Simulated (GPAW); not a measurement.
The system is GaGe3.

```xyz
4
Lattice="4.2785 0.0000 0.0000 0.0000 4.2785 0.0000 0.0000 0.0000 4.2785" Properties=species:S:1:pos:R:3 pbc="T T T"
Ge    2.1392    2.1392    0.0000
Ge    2.1392    0.0000    2.1392
Ge    0.0000    2.1392    2.1392
Ga    0.0000    0.0000    0.0000
```

The cell comes from a database or a generator and needn't be the stable form of this composition.

- Program: GPAW 26.7.0
- Task: relaxation of cell and atoms
- Functional: PBEsol
- Potentials or basis: PAW data sets generated in the run's folder for this functional
- Cutoff: 600 eV
- Basis: pw
- k mesh: 6 × 6 × 6
- Occupations: fermi-dirac, width 0.05 eV
- Spin: no spin polarisation

At the start: pressure -3.7 GPa; volume 19.58 Å³/atom.

**Question.** Where does the relaxation end?

**Answer.** Over 4 steps the energy falls by 14.1 meV/atom and the volume is 18.40 Å³/atom (-6.0 %); space group Pm-3m (No. 221, to 0.05 Å).

Step by step:
| step | energy change (eV) | largest force (eV/Å) | pressure (GPa) | volume (Å³) |
| --- | --- | --- | --- | --- |
| 1 | 0.0000 | 0.0000 | -3.70 | 78.32 |
| 2 | -0.0083 | 0.0000 | -3.45 | 77.94 |
| 3 | -0.0557 | 0.0000 | 0.33 | 73.24 |
| 4 | -0.0562 | 0.0000 | -0.02 | 73.61 |

Final structure:
```
Ge Ga
1.0
     4.19100    0.00000    0.00000
     0.00000    4.19100    0.00000
     0.00000    0.00000    4.19100
Ge Ga
3 1
Direct
  0.50000 0.50000 0.00000
  0.50000 0.00000 0.50000
  0.00000 0.50000 0.50000
  0.00000 0.00000 0.00000
```

Caveat: the real-space grid changes only in steps as the cell moves.

Cost: the PBEsol cell relaxation behind this (4 atoms in its input) needed 55 s of wall time on one thread of Arm Neoverse V1. The host was shared with other jobs, which can slow a run.
